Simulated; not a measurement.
**CO on Re (Rhenium) (001)**

The task, for Re (Rhenium): cut and relax a (001) slab, then compare the adsorption sites of CO.

Method: DFT PBE, scalar-relativistic, plane waves, PAW.

1 further run of the same task is left out (set aside as unsound or not needed).

### 1 The structure to begin with

The structure is hexagonal, space group P6_3/mmc (No. 194). The conventional cell has a = 2.775 Å, b = 2.775 Å, c = 4.484 Å, α = 90.00°, β = 90.00°, γ = 120.00°. Re (site symmetry -6m2) is surrounded by 12 Re at 2.76 to 2.77 Å.

As a file:

```
CELL_PARAMETERS angstrom
2.77489 0.00000 0.00000
-1.38744 2.40312 0.00000
0.00000 0.00000 4.48413
ATOMIC_POSITIONS crystal
Re 0.33333 0.66667 0.25000
Re 0.66667 0.33333 0.75000
```

This cell was relaxed beforehand with the same method: volume 14.95 Å³/atom, gap on the mesh none (metal).

### 2 Cutting the slab

Planes are indexed in the bulk's conventional cell (P6_3/mmc (No. 194)), a = 2.775 Å, b = 2.775 Å, c = 4.484 Å, α = 90.00°, β = 90.00°, γ = 120.00°.

A (001) slab, 4.5 Å thick as cut, with 17 Å of vacuum, in a 2×2 surface cell; its outer planes are Re (top) and Re (bottom).

The slab as cut. Layers, bottom to top:

```
plane  atoms per cell  height over the lowest (Å)
    1             Re4                        0.00
    2             Re4                        2.24
    3             Re4                        4.48
```

### 3 The clean surface, relaxed

The input, input.yaml:

```yaml
crystal:
  lattice:
    - [5.5497741656, 0.0, 0.0]
    - [-2.7748870828, 4.8062454127, 0.0]
    - [0.0, 0.0, 21.4841279365]
  atoms:
    - { symbol: Re, position: [0.1666666667, 0.3333333333, 0.3956409134] }
    - { symbol: Re, position: [0.1666666667, 0.8333333333, 0.3956409134] }
    - { symbol: Re, position: [0.6666666667, 0.3333333333, 0.3956409134] }
    - { symbol: Re, position: [0.6666666667, 0.8333333333, 0.3956409134] }
    - { symbol: Re, position: [0.3333333333, 0.1666666667, 0.5] }
    - { symbol: Re, position: [0.3333333333, 0.6666666667, 0.5] }
    - { symbol: Re, position: [0.8333333333, 0.1666666667, 0.5] }
    - { symbol: Re, position: [0.8333333333, 0.6666666667, 0.5] }
    - { symbol: Re, position: [0.1666666667, 0.3333333333, 0.6043590866] }
    - { symbol: Re, position: [0.1666666667, 0.8333333333, 0.6043590866] }
    - { symbol: Re, position: [0.6666666667, 0.3333333333, 0.6043590866] }
    - { symbol: Re, position: [0.6666666667, 0.8333333333, 0.6043590866] }
basis:
  ecutwfc: 420
kpoints:
  mp_grid: { grid: [6, 6, 1] }
hamiltonian:
  xc: pbe
scf:
  occupations: { method: gaussian, width: 0.1 }
output:
  forces: true
  eigenvalues: true
  write_density: true
  write_potential: true
  elf: true
  volumetric_format: npy
relax:
  adjacent_minimum: "off"
  f_tol: 0.03
  max_steps: 70
  constraints: [{ sites: [0, 1, 2, 3] }]
efield:
  axis: 3
  dipole_correction: true
```

Run with:

```sh
> dft run input.yaml --threads 2 --pin off --max-ram 5120MiB --backend cpu --events-out ev --progress --plain --runs-dir out
```

What it wrote:

```text
Warning: RAYON_NUM_THREADS=2 ignored (pool sized by the plan → 2); use --threads N
Engine: dft, aarch64-unknown-linux-gnu
Pseudopotentials: kind: paw
Pseudopotential: Re, paw, valence charge 15, recommended cutoff 420 eV (normal), Re.paw
Functional definition: PBE
  parameter kappa = 0.804
  parameter beta = 0.06672455060314922
  exchange = pbe_x(kappa = kappa, mu = beta*pi^2/3)
  correlation = pbe_c(beta = beta)
Crystal: 12 atoms, lattice volume = 573.059 Å³
Basis set: ecut = 420 eV, 11255 PW (Γ), exchange–correlation on 80×80×288 points (8 copies of the dense FFT grid, shifted against one another)
Bands: 108, of which v1, the nominal top of the filled ones, is band 90 counted from 1 (89 counted from 0)
Symmetry: 24 space group operations
k-points: 7 of 36 (time reversal used)
Non-local potential: Re, projectors of the file, l = 0: 3, l = 1: 2, l = 2: 2, l = 3: 1
PAW form: soft (Blöchl's): semilocal exchange-correlation on the pseudo side does not see the compensation charge
PAW one-centre angular grid: Re, 590 points (default); XC on 64 Gauss nodes
Initial density: superposition of atomic densities (neutral atoms: chi_scale 0, normalization atom), corrected by the library's trained network
Initial wavefunctions: pseudopotential atomic-orbital guess
Functional: x = pbe(κ = 0.804, μ = 0.2195149727645171), c = pbe(β = 0.06672455060314922)
SCF iter   1: F=—  HF=-130407.242636 eV  |F-HF|=—  |Δ(HF+E_count)|=         —  Δρ=9.18e-3  dr2=3.16e0  ethr=1.77e-3  p=0.000 e·Å  D=1.52e-16 V/Å  ΔV_dip=-0.00 eV  dr2_dipole=6.10e-12  V_vac-E_F(+/−)=5.20/5.20 eV  ⟨swp⟩=9.1  Hψ=3633  notcnv=0
efield: sawtooth ramp at fractional position 0.9500 (placed from the atoms, in the widest stretch of the axis that holds none; the zero of the levels goes with the place), width 0.1000; the density the first Hamiltonian is built on has a dipole p = 0.000 e·Å; the dipole correction subtracts the counter field D = 1.52e-16 V/Å, which shifts the + side's vacuum level by -0.00 eV against the − side's; the planar-averaged density in the ramp window peaks in size at 3.3e-5 e/Å³
preconditioner: auto → LDOS  [metal: Δε(μ)=0.046 eV  Ē_g=4.504 eV  σ=0.100 eV  W_gap=0.25  n_scr=92 (ndim 8)  ℏωp=14.2 eV  f_vac=0.604  D(μ)=18.00/eV (n_scr^D=124)  β→1.0]
SCF iter   2: F=—  HF=-130407.080430 eV  |F-HF|=—  |Δ(HF+E_count)|=   1.62e-1  Δρ=3.65e-3  dr2=4.71e-2  ethr=1.75e-3  p=-0.000 e·Å  D=-5.74e-6 V/Å  ΔV_dip=0.00 eV  dr2_dipole=2.11e-9  V_vac-E_F(+/−)=5.17/5.17 eV  ⟨swp⟩=2.0  Hψ=927  notcnv=0  defer=51
SCF iter   3: F=—  HF=-130407.089612 eV  |F-HF|=—  |Δ(HF+E_count)|=   9.18e-3  Δρ=9.61e-4  dr2=2.52e-2  ethr=2.61e-5  p=-0.000 e·Å  D=-1.98e-6 V/Å  ΔV_dip=0.00 eV  dr2_dipole=1.87e-10  V_vac-E_F(+/−)=5.20/5.20 eV  ⟨swp⟩=3.0  Hψ=1421  notcnv=0  defer=63
SCF iter   4: F=—  HF=-130407.088259 eV  |F-HF|=—  |Δ(HF+E_count)|=   1.35e-3  Δρ=2.91e-4  dr2=3.03e-3  ethr=1.40e-5  p=-0.000 e·Å  D=-3.85e-7 V/Å  ΔV_dip=0.00 eV  dr2_dipole=4.33e-13  V_vac-E_F(+/−)=5.19/5.19 eV  ⟨swp⟩=1.9  Hψ=842  notcnv=0  defer=63
SCF iter   5: F=—  HF=-130407.089001 eV  |F-HF|=—  |Δ(HF+E_count)|=   7.42e-4  Δρ=5.99e-5  dr2=1.47e-4  ethr=1.68e-6  p=-0.000 e·Å  D=-3.18e-7 V/Å  ΔV_dip=0.00 eV  dr2_dipole=1.51e-12  V_vac-E_F(+/−)=5.18/5.18 eV  ⟨swp⟩=2.0  Hψ=918  notcnv=0  defer=53
SCF iter   6: F=-130407.089008 eV  HF=-130407.089008 eV  |F-HF|=1.05e-7  |Δ(HF+E_count)|=   6.90e-6  Δρ=1.76e-5  dr2=2.30e-6  ethr=1.25e-8  p=-0.000 e·Å  D=-1.58e-7 V/Å  ΔV_dip=0.00 eV  dr2_dipole=3.84e-13  V_vac-E_F(+/−)=5.18/5.18 eV  ⟨swp⟩=20.6  Hψ=8213  notcnv=0
SCF 1 converged in 6 iterations: F = -130407.089008 eV  dr2 = 2.30e-6
relax step   1: F+E_penalty+E_count = -130407.08900795 eV  Δ(F+E_penalty+E_count) = +0.000e0 eV  max|allowed force component| = 8.055e-1 eV/Å  Δτ_max = 0.0000 Å  (6 SCF iters, dr2 threshold 2.25e-5 eV, accepted)
[... 13 lines left out ...]
relax step   2: F+E_penalty+E_count = -130407.29009836 eV  Δ(F+E_penalty+E_count) = -2.011e-1 eV  max|allowed force component| = 5.147e-1 eV/Å  Δτ_max = 0.1982 Å  (7 SCF iters, dr2 threshold 4.05e-5 eV, accepted)
[... 10 lines left out ...]
relax step   3: F+E_penalty+E_count = -130407.33707459 eV  Δ(F+E_penalty+E_count) = -4.698e-2 eV  max|allowed force component| = 1.150e-1 eV/Å  Δτ_max = 0.0505 Å  (7 SCF iters, dr2 threshold 1.66e-5 eV, accepted)
[... 10 lines left out ...]
relax step   4: F+E_penalty+E_count = -130407.33914127 eV  Δ(F+E_penalty+E_count) = -2.067e-3 eV  max|allowed force component| = 1.689e-3 eV/Å  Δτ_max = 0.0085 Å  (7 SCF iters, accepted)
WARN: The output density's exchange-correlation potential varies sharply where the density is thin. Do not read a vacuum level from v_tot or v_xc, or from such a field of the output density. On a cell that repeats whose density bears no net charge and no dipole along the vacuum's axis use v_es (v_loc + v_h of the components); under efield.dipole_correction with no amplitude use v_es + v_field, which holds any external_charges[].barrier, or the levels of the report's work_function block, which leave it out; under a non-zero efield.amplitude the vacuum is tilted and has no level; on a cell that repeats and bears such a dipole with no correction it is tilted too, and efield.dipole_correction with no amplitude gives each side of its ramp a level where efield: is served; in a cell that repeats whose density bears a net charge (total_charge, or a fill off its count) it is curved and has none; of a slab under crystal.periodic whose density bears no net charge use v_es, which has a level on each side, short of where the two are joined; of another it falls or rises all the way out and has none; of a slab beside external_charges read slab_vacuum_level instead, which it has where they leave it neutral. The grid or the basis barely resolves most such structure, and the values can differ between equally converged runs; as a rule a tighter scf.convergence.dr2_threshold does not remove it. Where the density itself ripples (under the LDA too) a higher basis.ecutwfc lessens it. The files hold the spikes' plane waves up to the density's cutoff. Files: v_tot_of_output_density and the like, and their columns of v_z.tsv (output.write_potential); v_xc_of_output_density and the like, and their columns of v_comp_z.tsv (output.write_potential_components). Measured: with its Gaussian average of σ = 0.25 Å subtracted twice, the exchange-correlation potential is over 0.1 eV at 44 of the grid points where the equally averaged density (valence and model cores) is under 1e-3 e/Å³, and 0.202 eV at the most among them, at an averaged density of 1.1e-8 e/Å³. The input density's (outcome.potential() and, of a run that writes arrays, v_tot and v_xc) is over 0.1 eV, so measured, at 204 points of its own thin density, 0.125 eV at the most. See output.write_potential in the manual, Limitations
SCF converged after 7 iterations
Free energy (F): -130407.339141 eV
Harris-Foulkes:  -130407.339141 eV  (|F-HF|=4.20e-8)
Internal energy: -130407.234245 eV  (E = F + TS)
E sigma→0 (E₀):  -130407.286693 eV
Entropy (-TS):   -0.104896 eV (-8.741 meV/atom)
Fermi energy:    3.991009 eV
Dipole field:    D = 0.000069 V/Å  (p = 0.000219 e·Å, saw-weighted, corrected)
Work function:   Φ+ = 5.0887 eV   Φ− = 5.0902 eV
Levels:          The Fermi level and band energies are counted from a zero that moves with the ramp; work functions are not
--- Per-component energies (eV) ---
  E_band       = -4448.205920
  E_kinetic    = 6458.722617
  E_local      = -205818.243193  (includes V_loc(G=0)·N_el)
  E_nonlocal   = 593.768495
  E_hartree    = 99832.389239
  E_xc         = -4829.253749
  E_vxc        = -3624.496182  (∫ρ·V_xc dr)
  E_paw        = -103909.302411  (= ΣΔE_a)
  E_vpaw       = -1722.739025  (= ΣTr[D̂ρ^β])
  E_aug_tail   = -0.000884  (compensation charges beyond the density's cutoff)
  E_efield     = 0.000000  (sawtooth field / dipole correction)
  E_vefield    = 0.000917  (∫n·V_field dr)
  E_ewald      = 77264.685641
  E_smearing   = -0.104896  (= −TS)
  E_closure    = -0.000000  (closes the sum)
  Σ components = -130407.339141   (vs F -130407.339141, Δ=0.00e0)
--- Forces (eV/Å), atoms counted from 1 ---
  atom   1  Re     0.00000000     0.00000000     0.00297278
  atom   2  Re    -0.00000000     0.00000000     0.00297278
  atom   3  Re    -0.00000000     0.00000000     0.00297278
  atom   4  Re     0.00000000     0.00000000     0.00297278
  atom   5  Re    -0.00000000     0.00000000    -0.00168930
  atom   6  Re    -0.00000000     0.00000000    -0.00168930
  atom   7  Re     0.00000000     0.00000000    -0.00168930
  atom   8  Re     0.00000000     0.00000000    -0.00168930
  atom   9  Re    -0.00000000    -0.00000000    -0.00126034
  atom  10  Re     0.00000000    -0.00000000    -0.00126034
  atom  11  Re    -0.00000000     0.00000000    -0.00126034
  atom  12  Re    -0.00000000     0.00000000    -0.00126034
  max |Σ_I F_I| component: 9.26e-5 eV/Å
--- Band table (eV; the first three rows and the last of 7) ---
  k-point 0: bands = ["-75.9256", "-75.8308", "-75.8308", "-75.8308", "-75.8266", "-75.7974", "-75.7581", "-75.7581", "-75.7581", "-75.7538", "-75.7538", "-75.7538", "-38.3749", "-38.3749", "-38.3749", "-38.3568", "-38.2345", "-38.2345", "-38.2345", "-38.0344", "-38.0344", "-38.0344", "-37.8562", "-37.8027", "-37.8027", "-37.8027", "-37.6436", "-37.6436", "-37.6436", "-37.5950", "-37.5950", "-37.5950", "-37.4888", "-37.4888", "-37.4888", "-37.4114", "-37.4114", "-37.4114", "-37.3993", "-37.3993", "-37.3549", "-37.3399", "-37.3399", "-37.3399", "-37.2095", "-37.2095", "-37.1774", "-37.1774", "-5.1283", "-3.0881", "-2.5746", "-2.2058", "-2.2058", "-2.2058", "-1.9195", "-1.9195", "-1.9195", "-1.5208", "-1.5208", "-1.5208", "-0.3212", "-0.3212", "-0.3212", "0.2260", "0.2260", "0.2260", "1.5928", "1.5928", "1.5928", "1.9030", "2.1383", "2.1383", "2.3170", "2.4277", "2.4277", "2.4277", "2.4903", "2.4903", "3.1075", "3.1075", "3.2514", "3.2514", "3.2514", "3.2791", "4.4274", "4.4274", "4.4274", "4.6211", "4.6211", "4.6211", "4.6794", "4.8053", "4.8053", "5.2863", "5.2863", "5.2863", "6.3773", "6.3773", "7.0686", "7.0686", "7.0686", "7.2221", "7.2221", "7.2321", "7.2321", "7.2321", "7.6650", "7.6650"]
[... 3 lines left out ...]
--- Relaxed structure (4 steps of the walk, 4 accepted, 0 SCFs on fresh bases) ---
  F+E_penalty+E_count = -130407.33914127 eV   max|allowed force component| = 1.689e-3 eV/Å
  atoms:
    - { symbol: Re, position: [0.16666666666666663, 0.33333333333333326, 0.3956409133999999] }
    - { symbol: Re, position: [0.16666666666666652, 0.8333333333333331, 0.3956409133999999] }
    - { symbol: Re, position: [0.6666666666666666, 0.33333333333333326, 0.3956409133999999] }
    - { symbol: Re, position: [0.6666666666666665, 0.8333333333333331, 0.3956409133999999] }
    - { symbol: Re, position: [0.3333333333333334, 0.1666666666666666, 0.4965797542327183] }
    - { symbol: Re, position: [0.3333333333333333, 0.6666666666666665, 0.4965797542327183] }
    - { symbol: Re, position: [0.8333333333333331, 0.1666666666666666, 0.4965797542327183] }
    - { symbol: Re, position: [0.8333333333333331, 0.6666666666666665, 0.4965797542327183] }
    - { symbol: Re, position: [0.16666666666666663, 0.33333333333333326, 0.5975077832381207] }
    - { symbol: Re, position: [0.16666666666666652, 0.8333333333333331, 0.5975077832381207] }
    - { symbol: Re, position: [0.6666666666666666, 0.33333333333333326, 0.5975077832381207] }
    - { symbol: Re, position: [0.6666666666666665, 0.8333333333333331, 0.5975077832381207] }
```

Wall time 2.9 min (2 threads of Arm Neoverse N1, shared host); peak memory 1.1 GiB.

Relaxation path:

| step | energy from step 1 (eV/cell) | largest force component (eV/Å) |
| --- | --- | --- |
| 1 | 0.0000 | 0.8055 |
| 2 | -0.2011 | 0.5147 |
| 3 | -0.2481 | 0.1150 |
| 4 | -0.2501 | 0.0017 |

Step 1 is the start.

A dipole layer in the vacuum cancels the field that periodic copies would set up if the slab's two faces differ.

Atoms 1, 2, 3, 4 (counted from 1; the input counts from 0) are held at their places.

This gives work function 5.09 eV.

Plane-averaged electrostatic potential energy of an electron across the slab, counted from the Fermi level:

(z (Å), V (eV)): (2.69, 5.09), (2.98, 5.09), (3.28, 5.09), (3.58, 5.09), (3.88, 5.09), (4.48, 5.09), (4.77, 5.08), (5.07, 5.08), (5.37, 5.06), (5.67, 5.03), (5.97, 4.96), (6.27, 4.81), (6.56, 4.50), (6.86, 3.84), (7.16, 2.46), (7.76, -7.23), (8.06, -16.79), (8.35, -23.14), (8.65, -23.11), (8.95, -16.81), (9.25, -7.58), (9.55, -2.86), (9.85, -5.83), (10.15, -14.85), (10.44, -22.42), (11.04, -19.23), (11.34, -10.13), (11.64, -3.37), (11.94, -4.17), (12.23, -12.13), (12.53, -20.56), (12.83, -24.01), (13.13, -20.66), (13.43, -12.18), (13.73, -3.18), (14.32, 3.27), (14.62, 4.23), (14.92, 4.68), (15.22, 4.90), (15.52, 5.00), (15.81, 5.05), (16.11, 5.07), (16.41, 5.08), (16.71, 5.08), (17.01, 5.09), (17.61, 5.09), (17.90, 5.09), (18.20, 5.09), (18.50, 5.09), (18.80, 5.09)

Density in a lattice plane of the grid's cell (edges 5.55 and 21.48 Å, at 0.333 of the third edge), which holds Re.

Ten even steps from ' ' (0.00 e/Å³) to '@' (6.74 e/Å³):
```
            
            
            
            
            
            
            
..@@....@@..
  ..    ..  
..  ....  ..
            
..@@....@@..
            
            
            
            
            
            
            
            
```
Columns run along the first of these edges and rows up along the second, over one cell in 6 and 20 even steps from the bottom left corner. Atoms in the plane (fractional): Re at (0.17, 0.40), Re at (0.67, 0.40), Re at (0.17, 0.60), Re at (0.67, 0.60).

ELF in the same plane.

Values, 12 rows by 6 columns:
```
0.00 0.00 0.00 0.00 0.00 0.00
0.00 0.00 0.00 0.00 0.00 0.00
0.01 0.01 0.01 0.01 0.01 0.01
0.23 0.08 0.23 0.23 0.08 0.23
0.28 0.63 0.30 0.28 0.63 0.30
0.34 0.31 0.36 0.34 0.31 0.36
0.25 0.71 0.27 0.25 0.71 0.27
0.25 0.10 0.25 0.25 0.10 0.25
0.02 0.01 0.02 0.02 0.01 0.02
0.00 0.00 0.00 0.00 0.00 0.00
0.00 0.00 0.00 0.00 0.00 0.00
0.00 0.00 0.00 0.00 0.00 0.00
```
Columns run along the first of these edges and rows up along the second, over one cell in 6 and 12 even steps from the bottom left corner. Atoms in the plane (fractional): Re at (0.17, 0.40), Re at (0.67, 0.40), Re at (0.17, 0.60), Re at (0.67, 0.60).

Both are smooth fields of the valence electrons: close to the nuclei they are not physical.

The highest ELF values outside the cores: 0.57 between the atoms, 1.7 Å from Re.

(Continued in part 2 of 4.)
